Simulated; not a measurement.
# BaSrZr2O6: bonding charge in real space, part 2 of 2

Aim: see in BaSrZr2O6 how the density differs from that of free atoms, which states sit where, how the functional moves the density, how the density follows a moved atom and where a hole goes. The geometry is as listed and is not relaxed.

DFT PBE, scalar-relativistic, plane waves, PAW. Earlier steps stand in the parts before.

### 5 The same cell with LDA

File input.yaml:

```yaml
crystal:
  lattice:
    - [4.22640983, 0.0, 0.0]
    - [0.0, 4.22640983, 0.0]
    - [0.0, 0.0, 8.45195179]
  atoms:
    - { symbol: Ba, position: [0.5, 0.5, 0.0] }
    - { symbol: Sr, position: [0.5, 0.5, 0.5] }
    - { symbol: Zr, position: [0.0, 0.0, 0.74689508] }
    - { symbol: Zr, position: [0.0, 0.0, 0.25310492] }
    - { symbol: O, position: [0.5, 0.0, 0.74436961] }
    - { symbol: O, position: [0.5, 0.0, 0.25563039] }
    - { symbol: O, position: [0.0, 0.0, 0.5] }
    - { symbol: O, position: [0.0, 0.0, 0.0] }
    - { symbol: O, position: [0.0, 0.5, 0.74436961] }
    - { symbol: O, position: [0.0, 0.5, 0.25563039] }
basis:
  ecutwfc: 420
  fft_grid_basis: typed
kpoints:
  mp_grid: { grid: [6, 6, 4] }
hamiltonian:
  xc: lda
  pseudopotentials: { kind: paw }
scf:
  occupations: { method: gaussian, width: 0.05 }
output:
  forces: true
  stress: true
  eigenvalues: true
  bader: true
  write_density: true
  volumetric_format: npy
```

On the command line:

```
dft run input.yaml --threads 2 --pin off --max-ram 4096MiB --backend cpu --events-out ev --progress --plain --runs-dir out
```

Output (excerpt; [...] marks lines left out):

```text
Warning: RAYON_NUM_THREADS=2 ignored (pool sized by the plan → 2); use --threads N
[...]
Pseudopotentials: kind: paw
Pseudopotential: Ba, paw, valence charge 10, recommended cutoff 420 eV (normal), Ba.paw
Pseudopotential: Sr, paw, valence charge 10, recommended cutoff 420 eV (normal), Sr.paw
Pseudopotential: Zr, paw, valence charge 12, recommended cutoff 420 eV (normal), Zr.paw
Pseudopotential: O, paw, valence charge 6, recommended cutoff 420 eV (normal), O.paw
Functional definition: SPW92
[...]
Crystal: 10 atoms, lattice volume = 150.973 Å³
Basis set: ecut = 420 eV, 2881 PW (Γ)
Bands: 50, of which v1, the nominal top of the filled ones, is band 40 counted from 1 (39 counted from 0)
Symmetry: 16 space group operations
Space group: P4/mmm (ITA 123), of the structure as read, at distance tolerance 5.3e-5 Å
k-points: 30 of 144
[...]
  atom   4  Zr    -0.00000000     0.00000000     0.03983264
  atom   5  O      0.00000000     0.00000000     0.00654793
  atom   6  O     -0.00000000     0.00000000    -0.00654793
  atom   7  O      0.00000000     0.00000000     0.00000000
  atom   8  O     -0.00000000     0.00000000     0.00000000
[...]
--- Stress (GPa, compression-positive) ---
      -11.257161       0.000000       0.000000
        0.000000     -11.257161       0.000000
        0.000000       0.000000     -11.257456
  P = ⅓ Tr σ = -11.2573 GPa (-112.573 kbar)
--- Band table (eV; the first three rows and the last of 30) ---
[...]
--- Bader charges: 10 sites ---
  site symbol  charge [e]  shift [e]
     0     Ba      1.5214     0.0000
     1     Sr      1.5963     0.0000
     2     Zr      2.5163     0.0006
     3     Zr      2.5162     0.0006
     4      O     -1.3588     0.0002
     5      O     -1.3588     0.0002
     6      O     -1.3573     0.0003
     7      O     -1.3578     0.0001
     8      O     -1.3588     0.0002
     9      O     -1.3588     0.0002
  estimated error of the sums over rays = 4.4e-4 e
```

Run time: 67 s. Hardware: 2 threads of Arm Neoverse N1, shared host; peak memory 0.51 GiB.

Density with LDA less that of the base run, valid outside the PAW spheres.

The difference in a lattice plane of the grid's cell (edges 4.23 and 8.45 Å, at 0.500 of the third edge), which holds Ba and Sr and O.

Ten even steps from ' ' (-25.45 × 10⁻³ e/Å³) to '@' (22.74 × 10⁻³ e/Å³):
```
++++++====######====++++
++++++++==--==--==++++++
==++++++++++++++++++++++
  ..==++++++++++++++==..
::  ::++++++++++++++::  
    --++++++++++++++--  
--==++++++++++++++++++==
++++++++++==--==++++++++
++++++++--++%%++--++++++
++++++++::@@%%@@::++++++
++++++++--++%%++--++++++
++++++++++==--==++++++++
--==++++++++++++++++++==
    --++++++++++++++--  
::  ::++++++++++++++::  
  ..==++++++++++++++==..
==++++++++++++++++++++++
++++++++==--==--==++++++
++++++====######====++++
++++++--++##++##++--++++
```
Columns run along the first of these edges and rows up along the second, over one cell in 12 and 20 even steps from the bottom left corner. Atoms in the plane (fractional): Ba at (0.50, 0.00), Sr at (0.50, 0.50), O at (0.00, 0.74), O at (0.00, 0.26).

*How does the change of level move the electrons?*

LDA has more density at the edge of the Zr core regions (up to 0.006 e/Å³) and less at the edge of the O core regions (by 0.02 e/Å³). Bader charges are Ba +1.54, Sr +1.62, Zr +2.55 and O −1.38 e with PBE and Ba +1.52, Sr +1.60, Zr +2.52 and O −1.36 e with LDA. The gap on the mesh is 3.20 eV with PBE and 3.09 eV with LDA.

### 6 Moving O6 by 0.05 Å

The shift is (0.027, 0.042, -0.001) Å; all periodic copies of the atom move with it.

File input.yaml:

```yaml
crystal:
  lattice:
    - [4.22640983, 0.0, 0.0]
    - [0.0, 4.22640983, 0.0]
    - [0.0, 0.0, 8.45195179]
  atoms:
    - { symbol: Ba, position: [0.5, 0.5, 0.0] }
    - { symbol: Sr, position: [0.5, 0.5, 0.5] }
    - { symbol: Zr, position: [0.0, 0.0, 0.74689508] }
    - { symbol: Zr, position: [0.0, 0.0, 0.25310492] }
    - { symbol: O, position: [0.5, 0.0, 0.74436961] }
    - { symbol: O, position: [0.5063156624, 0.0100029265, 0.2555766053] }
    - { symbol: O, position: [0.0, 0.0, 0.5] }
    - { symbol: O, position: [0.0, 0.0, 0.0] }
    - { symbol: O, position: [0.0, 0.5, 0.74436961] }
    - { symbol: O, position: [0.0, 0.5, 0.25563039] }
basis:
  ecutwfc: 420
  fft_grid_basis: typed
kpoints:
  mp_grid: { grid: [6, 6, 4] }
hamiltonian:
  xc: pbe
  pseudopotentials: { kind: paw }
scf:
  occupations: { method: gaussian, width: 0.05 }
output:
  forces: true
  stress: true
  eigenvalues: true
  bader: true
  write_density: true
  volumetric_format: npy
```

On the command line:

```
dft run input.yaml --threads 2 --pin off --max-ram 4096MiB --backend cpu --events-out ev --progress --plain --runs-dir out
```

Output (excerpt; [...] marks lines left out):

```text
Warning: RAYON_NUM_THREADS=2 ignored (pool sized by the plan → 2); use --threads N
[...]
[... 6 set-up lines as earlier in the session ...]
[...]
Crystal: 10 atoms, lattice volume = 150.973 Å³
Basis set: ecut = 420 eV, 2881 PW (Γ), exchange–correlation on 60×60×120 points (8 copies of the dense FFT grid, shifted against one another)
Bands: 50, of which v1, the nominal top of the filled ones, is band 40 counted from 1 (39 counted from 0)
Symmetry: 1 space group operations
Space group: P1 (ITA 1), of the structure as read, at distance tolerance 5.3e-5 Å
[...]
  atom   4  Zr     0.08581241     0.01961449    -0.00271678
  atom   5  O      0.00291218     0.00557599    -0.01987254
  atom   6  O     -0.30168722    -0.09747396     0.02130540
  atom   7  O      0.05104574    -0.01740882     0.00018332
  atom   8  O      0.04103710    -0.01094498    -0.00145791
[...]
--- Stress (GPa, compression-positive) ---
       -2.733995       0.004250       0.020007
        0.004250      -2.748365      -0.045203
        0.020007      -0.045203      -2.749801
  P = ⅓ Tr σ = -2.7441 GPa (-27.441 kbar)
--- Band table (eV; the first three rows and the last of 76) ---
[...]
--- Bader charges: 10 sites ---
  site symbol  charge [e]  shift [e]
     0     Ba      1.5367     0.0000
     1     Sr      1.6172     0.0000
     2     Zr      2.5508     0.0007
     3     Zr      2.5502     0.0007
     4      O     -1.3764     0.0002
     5      O     -1.3757     0.0002
     6      O     -1.3754     0.0004
     7      O     -1.3747     0.0001
     8      O     -1.3764     0.0002
     9      O     -1.3763     0.0002
  estimated error of the sums over rays = 3.0e-4 e
```

It took 2 min on 2 threads of Arm Neoverse N1, shared host; peak memory 0.66 GiB.

Change of the density less the rigid motion of the neutral atom's own density.

About 0.05 e is rearranged in the cell. The largest gain outside the cores, 0.03 e/Å³, lies 0.7 Å from an O nucleus, and the largest loss, 0.02 e/Å³, 0.8 Å from an O nucleus.

The force on it changes by 0.24 eV/Å along the move, against it: a stiffness of about 4.9 eV/Å² for this sublattice shift.

### 7 Removing 0.5 electron a cell

A uniform background keeps the cell neutral, and the atoms stay fixed.

File input.yaml:

```yaml
crystal:
  lattice:
    - [4.22640983, 0.0, 0.0]
    - [0.0, 4.22640983, 0.0]
    - [0.0, 0.0, 8.45195179]
  atoms:
    - { symbol: Ba, position: [0.5, 0.5, 0.0] }
    - { symbol: Sr, position: [0.5, 0.5, 0.5] }
    - { symbol: Zr, position: [0.0, 0.0, 0.74689508] }
    - { symbol: Zr, position: [0.0, 0.0, 0.25310492] }
    - { symbol: O, position: [0.5, 0.0, 0.74436961] }
    - { symbol: O, position: [0.5, 0.0, 0.25563039] }
    - { symbol: O, position: [0.0, 0.0, 0.5] }
    - { symbol: O, position: [0.0, 0.0, 0.0] }
    - { symbol: O, position: [0.0, 0.5, 0.74436961] }
    - { symbol: O, position: [0.0, 0.5, 0.25563039] }
total_charge: 0.5
basis:
  ecutwfc: 420
  fft_grid_basis: typed
kpoints:
  mp_grid: { grid: [6, 6, 4] }
hamiltonian:
  xc: pbe
  pseudopotentials: { kind: paw }
scf:
  occupations: { method: gaussian, width: 0.05 }
output:
  forces: true
  stress: true
  eigenvalues: true
  bader: true
  write_density: true
  volumetric_format: npy
```

On the command line:

```
dft run input.yaml --threads 2 --pin off --max-ram 4096MiB --backend cpu --events-out ev --progress --plain --runs-dir out
```

Output (excerpt; [...] marks lines left out):

```text
Warning: RAYON_NUM_THREADS=2 ignored (pool sized by the plan → 2); use --threads N
[...]
[... 6 set-up lines as earlier in the session ...]
[...]
Crystal: 10 atoms, lattice volume = 150.973 Å³
Basis set: ecut = 420 eV, 2881 PW (Γ), exchange–correlation on 60×60×120 points (8 copies of the dense FFT grid, shifted against one another)
Bands: 50, of which v1, the nominal top of the filled ones, is band 40 counted from 1 (39 counted from 0)
[... 1 set-up line as earlier in the session ...]
[...]
  atom   4  Zr    -0.00000000     0.00000000    -0.09599265
  atom   5  O      0.00000000     0.00000000    -0.05941672
  atom   6  O     -0.00000000     0.00000000     0.05941672
  atom   7  O      0.00000000     0.00000000     0.00000000
  atom   8  O     -0.00000000     0.00000000     0.00000000
[...]
--- Stress (GPa, compression-positive) ---
        0.840874       0.000000       0.000000
        0.000000       0.840874       0.000000
        0.000000       0.000000       0.759539
  P = ⅓ Tr σ = 0.8138 GPa (8.138 kbar)
--- Band table (eV; the first three rows and the last of 30) ---
[...]
--- Bader charges: 10 sites ---
  site symbol  charge [e]  shift [e]
     0     Ba      1.5666     0.0000
     1     Sr      1.6397     0.0000
     2     Zr      2.5796     0.0007
     3     Zr      2.5796     0.0007
     4      O     -1.3130     0.0002
     5      O     -1.3130     0.0002
     6      O     -1.3040     0.0004
     7      O     -1.3096     0.0001
     8      O     -1.3130     0.0002
     9      O     -1.3130     0.0002
  estimated error of the sums over rays = 3.4e-4 e
```

Run time: 73 s. Hardware: 2 threads of Arm Neoverse N1, shared host; peak memory 0.54 GiB.

Change of density for each electron removed.

Density after less before, for each carrier, in a lattice plane of the grid's cell (edges 4.23 and 8.45 Å, at 0.500 of the third edge), which holds Ba and Sr and O.

Ten even steps from '0' (-75.05 × 10⁻³ per Å³) to '9' (-0.88 × 10⁻³ per Å³):
```
999999999999
999999999999
788999999988
257899999875
637899999873
047899999874
778999999987
999999999999
999999999999
999999999999
999999999999
999999999999
778999999987
047899999874
637899999873
257899999875
788999999988
999999999999
999999999999
999999999999
```
Columns run along the first of these edges and rows up along the second, over one cell in 12 and 20 even steps from the bottom left corner. Atoms in the plane (fractional): Ba at (0.50, 0.00), Sr at (0.50, 0.50), O at (0.00, 0.74), O at (0.00, 0.26).

*On which atoms does the carrier sit?*

In space (atomic cells sized by Bader volumes, not orbital character) the change of density that the hole brings, screening included, divides as O about 75 %, Ba about 10 %, Zr about 10 % and Sr little; this need not match the band edge's orbital character. Outside the cores it is densest at the edge of the O core regions. There is almost no counter-flow of charge.

### 8 What came out

This closing draws on all 2 parts.

```
                         quantity                                      value
                  gap on the mesh                                    3.20 eV
                         pressure                                   -2.8 GPa
                    Bader charges    Ba +1.54, Sr +1.62, Zr +2.55, O -1.38 e
      the top of the valence band                           O 2p (over 95 %)
the bottom of the conduction band                               Zr 4d (95 %)
                         with LDA  gap 3.09 eV, -11.3 GPa, 67 s against 72 s
stiffness against the shift of O6                                  4.9 eV/Å²
```

O–Zr (2.09 Å): Δρ is +0.06 e/Å³ at the midpoint. O–Sr (2.95 Å): Δρ is −0.02 e/Å³ at the midpoint, so little bond charge builds up halfway. LDA has more density at the edge of the Zr core regions (up to 0.006 e/Å³) and less at the edge of the O core regions (by 0.02 e/Å³). In space (atomic cells sized by Bader volumes, not orbital character) the change of density that the hole brings, screening included, divides as O about 75 %, Ba about 10 %, Zr about 10 % and Sr little; this need not match the band edge's orbital character.

These are semilocal Kohn-Sham gaps, which aren't the measured quantity. Such gaps usually fall short of the measured ones.
